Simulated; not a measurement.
# CH12BNSi3: trial inputs and their diagnosis

Aim: try 3 inputs for CH12BNSi3 as typed, read how each ends, and find what has to change.

The runs use an electronic-structure code, Gaussian basis; the settings change from run to run.

1 further run of the same task is left out (it didn't finish). Runs told in other sessions of the task aren't counted.

### Step 1. The relaxed structure

An earlier PBE0-D4 in a triple-zeta def2 set relaxation fixed the geometry.

SMILES `BN([SiH2]C)[SiH2][SiH3]`, 18 atoms, charge 0, spin multiplicity 1.

Atoms are counted from 1 here; the program's logs count them from 0.

Bond lengths: B1–N2 1.407 Å, B1–H7 1.199 Å, B1–H8 1.203 Å, N2–Si3 1.762 Å, N2–Si5 1.755 Å, Si3–C4 1.860 Å, Si3–H9 1.484 Å, Si3–H10 1.490 Å, C4–H11 1.093 Å, C4–H12 1.093 Å, C4–H13 1.093 Å, Si5–Si6 2.345 Å, Si5–H14 1.489 Å, Si5–H15 1.485 Å, Si6–H16 1.489 Å, Si6–H17 1.488 Å, Si6–H18 1.489 Å. Angles: N2–B1–H7 120.6°, N2–B1–H8 119.1°, H7–B1–H8 120.3°, B1–N2–Si3 117.8°, B1–N2–Si5 122.1°, Si3–N2–Si5 120.1°, N2–Si3–C4 111.2°, N2–Si3–H9 108.9°, N2–Si3–H10 106.4°, C4–Si3–H9 110.9°, C4–Si3–H10 110.2°, H9–Si3–H10 109.0°, Si3–C4–H11 110.5°, Si3–C4–H12 110.6°, Si3–C4–H13 111.0°, H11–C4–H12 108.2°, H11–C4–H13 108.3°, H12–C4–H13 108.1° and more.

Geometry (Å):

```mol
CH12BNSi3
  3D, bonds by distance, orders not assigned

 18 17  0  0  0  0  0  0  0  0999 V2000
   -1.0347    0.8761    1.8331 B   0  0
    0.0176    0.4139    1.0208 N   0  0
    0.2363   -1.3279    0.8731 Si  0  0
   -1.1053   -2.0888   -0.1670 C   0  0
    1.0506    1.5110    0.1206 Si  0  0
    0.7806    1.1894   -2.1868 Si  0  0
   -1.2477    2.0502    1.9475 H   0  0
   -1.7218    0.0759    2.4113 H   0  0
    0.2590   -1.9271    2.2308 H   0  0
    1.5646   -1.5321    0.2304 H   0  0
   -2.0853   -1.9133    0.2829 H   0  0
   -0.9583   -3.1685   -0.2544 H   0  0
   -1.1081   -1.6636   -1.1735 H   0  0
    2.4743    1.2665    0.4821 H   0  0
    0.6898    2.9032    0.4903 H   0  0
   -0.6178    1.5057   -2.5876 H   0  0
    1.7101    2.0675   -2.9482 H   0  0
    1.0586   -0.2269   -2.5536 H   0  0
  1  2  8  0
  2  3  8  0
  3  4  8  0
  2  5  8  0
  5  6  8  0
  1  7  8  0
  1  8  8  0
  3  9  8  0
  3 10  8  0
  4 11  8  0
  4 12  8  0
  4 13  8  0
  5 14  8  0
  5 15  8  0
  6 16  8  0
  6 17  8  0
  6 18  8  0
M  END
```

### Step 2. Attempt 1

Input file in.yaml:

```yaml
crystal:
  periodic: [false, false, false]
  atoms:
    - {symbol: B, position_ang: [-1.034661, 0.876128, 1.833119]}
    - {symbol: N, position_ang: [0.017607, 0.413941, 1.020760]}
    - {symbol: Si, position_ang: [0.236284, -1.327873, 0.873056]}
    - {symbol: C, position_ang: [-1.105340, -2.088846, -0.167008]}
    - {symbol: Si, position_ang: [1.050626, 1.511024, 0.120580]}
    - {symbol: Si, position_ang: [0.780558, 1.189383, -2.186784]}
    - {symbol: H, position_ang: [-1.247729, 2.050198, 1.947542]}
    - {symbol: H, position_ang: [-1.721830, 0.075915, 2.411254]}
    - {symbol: H, position_ang: [0.259001, -1.927117, 2.230829]}
    - {symbol: H, position_ang: [1.564614, -1.532076, 0.230399]}
    - {symbol: H, position_ang: [-2.085348, -1.913269, 0.282872]}
    - {symbol: H, position_ang: [-0.958336, -3.168516, -0.254439]}
    - {symbol: H, position_ang: [-1.108119, -1.663622, -1.173532]}
    - {symbol: H, position_ang: [2.474317, 1.266458, 0.482093]}
    - {symbol: H, position_ang: [0.689848, 2.903189, 0.490264]}
    - {symbol: H, position_ang: [-0.617813, 1.505702, -2.587568]}
    - {symbol: H, position_ang: [1.710088, 2.067508, -2.948194]}
    - {symbol: H, position_ang: [1.058632, -0.226928, -2.553643]}
basis:
  gaussian: {orbitals: def2-TZVPP, final_grid: {core_spheres: 1, valence_spheres: 1, degree: 3}}
hamiltonian: {xc: {name: PBE}}
output: {forces: true}
```

Command:

```console
dft run in.yaml --threads 4 --pin off --events-out ev --progress --plain --max-ram 11315MiB
```

What it wrote, shortened:

```text
Functional definition: PBE
  name "PBE"
  cite "Perdew, Burke & Ernzerhof, Phys. Rev. Lett. 77, 3865 (1996) doi:10.1103/PhysRevLett.77.3865"
  parent pbe
[...]
2076 factors; their error is unknown
[...]
a density is far from that of the atoms, so the factors are made again for it
3471 factors; integrals over basis functions are off by at most 1.5e-4 eV
[...]
mean field -27357.14734453 eV, -1005.3566215709 hartree, gradient 2.3e-5 eV, S^2 0.000000; 0 other end points of the search recorded, 0 dependent functions left out
[...]
reference -27357.14773918 eV, -1005.3566360742 hartree; 36, 36 occupied and 351, 351 virtual orbitals, 3471 factors
Total energy: -27357.14773918 eV, -1005.3566360742 hartree
Atom 0 at    -1.034661     0.876128     1.833119 Å, force  -231.115445  -125.733790   -19.106099 eV/Å
Atom 1 at     0.017607     0.413941     1.020760 Å, force   291.036757   134.360516    -3.331167 eV/Å
Atom 2 at     0.236284    -1.327873     0.873056 Å, force   -14.345233   -18.580798    13.682666 eV/Å
Atom 3 at    -1.105340    -2.088846    -0.167008 Å, force    -5.888614    25.608018   -15.644568 eV/Å
Atom 4 at     1.050626     1.511024     0.120580 Å, force    24.099363   -15.038101    63.038785 eV/Å
Atom 5 at     0.780558     1.189383    -2.186784 Å, force    35.946798    17.428950  -101.964262 eV/Å
Atom 6 at    -1.247729     2.050198     1.947542 Å, force    75.427215    22.153203     7.751659 eV/Å
Atom 7 at    -1.721830     0.075915     2.411254 Å, force     4.831285    10.824340    -8.472541 eV/Å
Atom 8 at     0.259001    -1.927117     2.230829 Å, force    -9.232620    14.468652    -1.879740 eV/Å
Atom 9 at     1.564614    -1.532076     0.230399 Å, force   -14.078418    29.985344   -10.295725 eV/Å
Atom 10 at    -2.085348    -1.913269     0.282872 Å, force     7.104697    -9.693221    -6.427188 eV/Å
Atom 11 at    -0.958336    -3.168516    -0.254439 Å, force    -8.500710     3.179058     3.416457 eV/Å
Atom 12 at    -1.108119    -1.663622    -1.173532 Å, force     3.022099   -10.917835    24.341219 eV/Å
Atom 13 at     2.474317     1.266458     0.482093 Å, force  -151.895310   -42.368983   -56.325331 eV/Å
Atom 14 at     0.689848     2.903189     0.490264 Å, force   -10.569449     8.613234     4.492347 eV/Å
Atom 15 at    -0.617813     1.505702    -2.587568 Å, force   137.985000    15.271819    68.353792 eV/Å
Atom 16 at     1.710088     2.067508    -2.948194 Å, force  -137.340629   -44.038607    33.022354 eV/Å
Atom 17 at     1.058632    -0.226928    -2.553643 Å, force     3.513213   -15.521798     5.347341 eV/Å
Dipole moment:    -0.699501     1.079109    -1.608716 e Å
```

Wall time 33 s (4 threads of Arm Neoverse V2, shared host); peak memory 2 GiB.

What is wrong: It ended without an error, which proves nothing about the input. The integration grid is far too coarse. Its energy carries the error of the grid. To mend it, drop final_grid and take the default grid.

### Step 3. Attempt 2

Input file in.yaml:

```yaml
crystal:
  periodic: [false, false, false]
  atoms:
    - {symbol: B, position_ang: [-1.034387, 0.868068, 1.885836]}
    - {symbol: N, position_ang: [0.040417, 0.366017, 1.034200]}
    - {symbol: Si, position_ang: [0.197679, -1.296205, 0.854653]}
    - {symbol: C, position_ang: [-1.138989, -2.120576, -0.199065]}
    - {symbol: Si, position_ang: [1.064865, 1.536279, 0.111791]}
    - {symbol: Si, position_ang: [0.778091, 1.220902, -2.219046]}
    - {symbol: H, position_ang: [-1.265072, 2.056874, 1.904848]}
    - {symbol: H, position_ang: [-1.739343, 0.018924, 2.354711]}
    - {symbol: H, position_ang: [0.241693, -1.917860, 2.302476]}
    - {symbol: H, position_ang: [1.532014, -1.556893, 0.203456]}
    - {symbol: H, position_ang: [-2.024103, -1.900605, 0.302629]}
    - {symbol: H, position_ang: [-0.942249, -3.156478, -0.262951]}
    - {symbol: H, position_ang: [-1.109263, -1.667201, -1.149009]}
    - {symbol: H, position_ang: [2.454307, 1.297801, 0.510506]}
    - {symbol: H, position_ang: [0.711180, 2.874818, 0.469985]}
    - {symbol: H, position_ang: [-0.578786, 1.532470, -2.595378]}
    - {symbol: H, position_ang: [1.731620, 2.088727, -2.898570]}
    - {symbol: H, position_ang: [1.031138, -0.202398, -2.533139]}
basis:
  gaussian: {orbitals: def2-mTZVP, point_charges: [{charge: 1.00, position_ang: [5.608, -0.173, -0.154]}]}
hamiltonian: {xc: {name: PBE1PBE}, dispersion: d4, pseudopotentials: {relativity: scalar}}
output: {forces: true}
```

Launched as before.

What it wrote:

```text
Error: YAML parse error: error: line 24 column 19: hamiltonian.xc: no functional is named "PBE1PBE"; the names, which are not case-sensitive, are SVWN5, SPW92, PBE, PBE0, PBEsol, revPBE, revPBE0, RPBE, rPW86-PBE, HSE06, wPBEh, LC-wPBE, HISS, HF, BLYP, B3LYP, B3LYP5, BHLYP, CAM-B3LYP, r2SCAN, r2SCANh, r2SCAN0, r2SCAN50, B97, wB97, wB97X, wB97X-V, B97M-V, wB97M-V, B2PLYP, B2GP-PLYP, PBE0-DH, PBE-QIDH
  --> <input>:24:19
   |
22 | basis:
23 |   gaussian: {orbitals: def2-mTZVP, point_charges: [{charge: 1.00, position_ang: [5.…
24 | hamiltonian: {xc: {name: PBE1PBE}, dispersion: d4, pseudopotentials: {relativity: s…
   |                   ^ hamiltonian.xc: no functional is named "PBE1PBE"; the names, which are not case-sensitive, are SVWN5, SPW92, PBE, PBE0, PBEsol, revPBE, revPBE0, RPBE, rPW86-PBE, HSE06, wPBEh, LC-wPBE, HISS, HF, BLYP, B3LYP, B3LYP5, BHLYP, CAM-B3LYP, r2SCAN, r2SCANh, r2SCAN0, r2SCAN50, B97, wB97, wB97X, wB97X-V, B97M-V, wB97M-V, B2PLYP, B2GP-PLYP, PBE0-DH, PBE-QIDH
25 | output: {forces: true}
   |
```

Run time: 0.05 s. Hardware: 4 threads of Arm Neoverse V2, shared host.

Diagnosis: Refused before any calculation. The method's name isn't one that the program takes here. Its coordinates are also moved off the relaxed structure (shortest distance 1.04 Å, against 1.09 Å), and have to be restored too. Cure: name a functional that the program knows, and remove the point charge.

### Step 4. Attempt 3

Input file in.yaml:

```yaml
crystal:
  periodic: [true, true, true]
  atoms:
    - {symbol: B, position_ang: [-1.034661, 0.876128, 1.833119]}
    - {symbol: N, position_ang: [0.017607, 0.413941, 1.020760]}
    - {symbol: Si, position_ang: [0.236284, -1.327873, 0.873056]}
    - {symbol: C, position_ang: [-1.105340, -2.088846, -0.167008]}
    - {symbol: Si, position_ang: [1.050626, 1.511024, 0.120580]}
    - {symbol: Si, position_ang: [0.780558, 1.189383, -2.186784]}
    - {symbol: H, position_ang: [-1.247729, 2.050198, 1.947542]}
    - {symbol: H, position_ang: [-1.721830, 0.075915, 2.411254]}
    - {symbol: H, position_ang: [0.259001, -1.927117, 2.230829]}
    - {symbol: H, position_ang: [1.564614, -1.532076, 0.230399]}
    - {symbol: H, position_ang: [-2.085348, -1.913269, 0.282872]}
    - {symbol: H, position_ang: [-0.958336, -3.168516, -0.254439]}
    - {symbol: H, position_ang: [-1.108119, -1.663622, -1.173532]}
    - {symbol: H, position_ang: [2.474317, 1.266458, 0.482093]}
    - {symbol: H, position_ang: [0.689848, 2.903189, 0.490264]}
    - {symbol: H, position_ang: [-0.617813, 1.505702, -2.587568]}
    - {symbol: H, position_ang: [1.710088, 2.067508, -2.948194]}
    - {symbol: H, position_ang: [1.058632, -0.226928, -2.553643]}
basis:
  gaussian: {orbitals: "6-31G*"}
hamiltonian: {xc: {name: wB97}, pseudopotentials: {relativity: none}}
scf: {lower_state_search: full}
output: {forces: true}
```

Launched as before.

What it wrote:

```text
Error: YAML parse error: error: line 2 column 3: crystal: missing field `lattice` (a structure is typed as `lattice` and `atoms`, a molecule's as `atoms` in Å alone, or read from a run's directory, `checkpoint`)
 --> <input>:2:3
  |
1 | crystal:
2 |   periodic: [true, true, true]
  |   ^ crystal: missing field `lattice` (a structure is typed as `lattice` and `atoms`, a molecule's as `atoms` in Å alone, or read from a run's directory, `checkpoint`)
3 |   atoms:
4 |     - {symbol: B, position_ang: [-1.034661, 0.876128, 1.833119]}
  |
```

It took 0.05 s on 4 threads of Arm Neoverse V2, shared host.

Diagnosis: The program refused the input. The molecule is marked periodic without a cell. Cure: set periodic to false, or give a lattice.

### Step 5. How the tries ended

```csv
attempt,level,ended,cause,time
1,PBE/def2-TZVPP,converged,the integration grid is far too coarse,33 s
2,PBE1PBE/def2-mTZVP,refused,the method's name isn't one that the program takes here,0.05 s
3,wB97/6-31G*,refused,the molecule is marked periodic without a cell,0.05 s
```

In words: 1 converged, 2 refused. A refusal costs next to no computing time. The dangerous case is the input that converges on a wrong geometry, charge, spin, basis or grid: often only a look at the input shows it.
